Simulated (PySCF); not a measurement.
**TcH5 at other levels of theory**

Starting from one script, swap the method and compare what comes out for TcH5.

Computed with PySCF 2.14.0. Level: each script names its method and basis.

5 further runs of the same task are left out: 1 for a known fault of the program, 4 that didn't finish.

**1. The system as given**

TcH5: 6 atoms, charge 0, spin multiplicity 1.

Bond lengths: Tc1–H2 1.608 Å, Tc1–H3 1.598 Å, Tc1–H4 1.608 Å, Tc1–H5 1.569 Å, Tc1–H6 1.569 Å. Angles: H2–Tc1–H3 114.2°, H2–Tc1–H4 107.1°, H2–Tc1–H5 98.6°, H2–Tc1–H6 54.1°, H3–Tc1–H4 113.9°, H3–Tc1–H5 70.7°, H3–Tc1–H6 69.8°, H4–Tc1–H5 53.6°, H4–Tc1–H6 99.6°, H5–Tc1–H6 55.4°.

As a file:

```xyz
6
charge 0, multiplicity 1
Tc    0.0224    0.0269    0.0158
H    -0.6953   -0.7712    1.2129
H     0.8432   -0.9029   -0.9917
H    -1.1055    0.9231   -0.6987
H    -0.9161   -0.4211   -1.1595
H    -0.6555   -1.3838   -0.0958
```

**2. Base script**

input.py

```python
from pyscf import gto, dft

mol = gto.M(
    atom='Tc 0.0224 0.0269 0.0158; H -0.6953 -0.7712 1.2129; H 0.8432 -0.9029 -0.9917; H -1.1055 0.9231 -0.6987; H -0.9161 -0.4211 -1.1595; H -0.6555 -1.3838 -0.0958',
    basis='lanl2dz',
    ecp={'Tc': 'lanl2dz'},
    charge=0,
    spin=0,
    symmetry=True,
    verbose=4,
)
mf = dft.RKS(mol, xc='tpssh')
mf.level_shift = 0.3
mf = mf.newton()
mf.kernel()
g = mf.nuc_grad_method()
g.grid_response = True
g.kernel()
mf.dip_moment()
print('orbital energies (hartree):', mf.mo_energy[..., max(0, mol.nelec[1]-3):mol.nelec[0]+3].round(4))
```

Run with:

```sh
> OMP_NUM_THREADS=1 python input.py
```

Standard output:

```text
PySCF version 2.14.0

[INPUT] verbose = 4
[INPUT] num. atoms = 6
[INPUT] num. electrons = 20
[INPUT] charge = 0
[INPUT] spin (= nelec alpha-beta = 2S) = 0
[INPUT] symmetry True subgroup None
[INPUT] Mole.unit = angstrom
[INPUT] Symbol           X                Y                Z      unit          X                Y                Z       unit  Magmom
[INPUT]  1 Tc     0.022400000000   0.026900000000   0.015800000000 AA    0.042329865190   0.050833632751   0.029857672768 Bohr   0.0
[INPUT]  2 H     -0.695300000000  -0.771200000000   1.212900000000 AA   -1.313926574410  -1.457356787265   2.292048816485 Bohr   0.0
[INPUT]  3 H      0.843200000000  -0.902900000000  -0.991700000000 AA    1.593417068233  -1.706233717870  -1.874041397731 Bohr   0.0
[INPUT]  4 H     -1.105500000000   0.923100000000  -0.698700000000 AA   -2.089092230707   1.744406185586  -1.320351643234 Bohr   0.0
[INPUT]  5 H     -0.916100000000  -0.421100000000  -1.159500000000 AA   -1.731178102714  -0.795763671054  -2.191137441433 Bohr   0.0
[INPUT]  6 H     -0.655500000000  -1.383800000000  -0.095800000000 AA   -1.238715474652  -2.615003011173  -0.181035762733 Bohr   0.0

nuclear repulsion = 27.6724636438367
point group symmetry = C1
symmetry origin: [0. 0. 0.]
symmetry axis x: [1. 0. 0.]
symmetry axis y: [0. 1. 0.]
symmetry axis z: [0. 0. 1.]
num. orbitals of irrep A = 32
number of shells = 17
number of NR pGTOs = 63
number of NR cGTOs = 32
basis = lanl2dz
ecp = {'Tc': 'lanl2dz'}

******** <class 'pyscf.soscf.newton_ah.SecondOrderRKS'> ********
method = SecondOrderRKS
initial guess = minao
damping factor = 0
level_shift factor = 0.3
DIIS = <class 'pyscf.scf.diis.CDIIS'>
diis_start_cycle = 1
diis_space = 8
diis_damp = 0
SCF conv_tol = 1e-09
SCF conv_tol_grad = None
SCF max_cycles = 50
direct_scf = True
direct_scf_tol = 1e-13
XC library pyscf.dft.libxc version 7.0.0
    S. Lehtola, C. Steigemann, M. J.T. Oliveira, and M. A.L. Marques.,  SoftwareX 7, 1–5 (2018)
XC functionals = tpssh
    V. N. Staroverov, G. E. Scuseria, J. Tao, and J. P. Perdew.,  J. Chem. Phys. 119, 12129 (2003)
radial grids:
    Treutler-Ahlrichs [JCP 102, 346 (1995); DOI:10.1063/1.469408] (M4) radial grids

becke partition: Becke, JCP 88, 2547 (1988); DOI:10.1063/1.454033
pruning grids: <function nwchem_prune>
grids dens level: 3
symmetrized grids: True
atomic radii adjust function: <function treutler_atomic_radii_adjust>
small_rho_cutoff = 0
******** <class 'pyscf.dft.rks.RKS'> Newton solver flags ********
SCF tol = 1e-09
conv_tol_grad = None
max. SCF cycles = 50
direct_scf = True
direct_scf_tol = 1e-13
max_cycle_inner = 12
max_stepsize = 0.05
ah_start_tol = 1e+09
ah_level_shift = 0
ah_conv_tol = 1e-12
ah_lindep = 1e-14
ah_start_cycle = 1
ah_max_cycle = 40
ah_grad_trust_region = 2.5
kf_interval = 4
kf_trust_region = 5
canonicalization = True
Set conv_tol_grad to 3.16228e-05
Initial guess from minao.
tot grids = 71216
  HOMO = 0.0284009040933295  LUMO = 0.0321350359020987  gap/eV = 0.10161
Initial guess E= -78.7291186956641  |g|= 2.60922
macro= 0  E= -82.0899828378665  delta_E= -3.36086  |g|= 1.22679  3 KF 15 JK
macro= 1  E= -82.7114067664925  delta_E= -0.621424  |g|= 0.372831  3 KF 16 JK
macro= 2  E= -82.8692048278513  delta_E= -0.157798  |g|= 0.20684  3 KF 18 JK
macro= 3  E= -82.8849430153146  delta_E= -0.0157382  |g|= 0.0905459  2 KF 7 JK
macro= 4  E= -82.8857516081464  delta_E= -0.000808593  |g|= 6.48125e-05  4 KF 15 JK
macro= 5  E= -82.8857516082239  delta_E= -7.74207e-11  |g|= 1.22469e-05  1 KF 3 JK
Canonicalize SCF orbitals
macro X = 6  E=-82.8857516082239  |g|= 1.22469e-05  total 17 KF 81 JK
converged SCF energy = -82.8857516082239

******** <class 'pyscf.grad.rks.Gradients'> for <class 'pyscf.soscf.newton_ah.SecondOrderRKS'> ********
unit = Eh/Bohr
grid_response = True
--------------- SecondOrderRKS gradients ---------------
         x                y                z
0 Tc    -0.0140808183    -0.0123516043    -0.0080427809
1 H     0.0038679924     0.0008058553    -0.0077249634
2 H    -0.0057769499     0.0033802690     0.0044278641
3 H     0.0056189936    -0.0066628587     0.0006529740
4 H     0.0065102771     0.0025646402     0.0108068181
5 H     0.0038605052     0.0122636986    -0.0001199119
----------------------------------------------
Dipole moment(X, Y, Z, Debye):  1.56238,  1.73941,  1.19027
orbital energies (hartree): [-0.299  -0.2596 -0.1944 -0.0871 -0.0813 -0.0685]
```

Wall time 30 s (1 thread of Arm Neoverse N1, shared host); peak memory 0.26 GiB.

It gives: E(SCF) = -82.885752 Eh, 6 macro-iterations, μ = 2.62 D.

(Continued in part 2 of 3.)
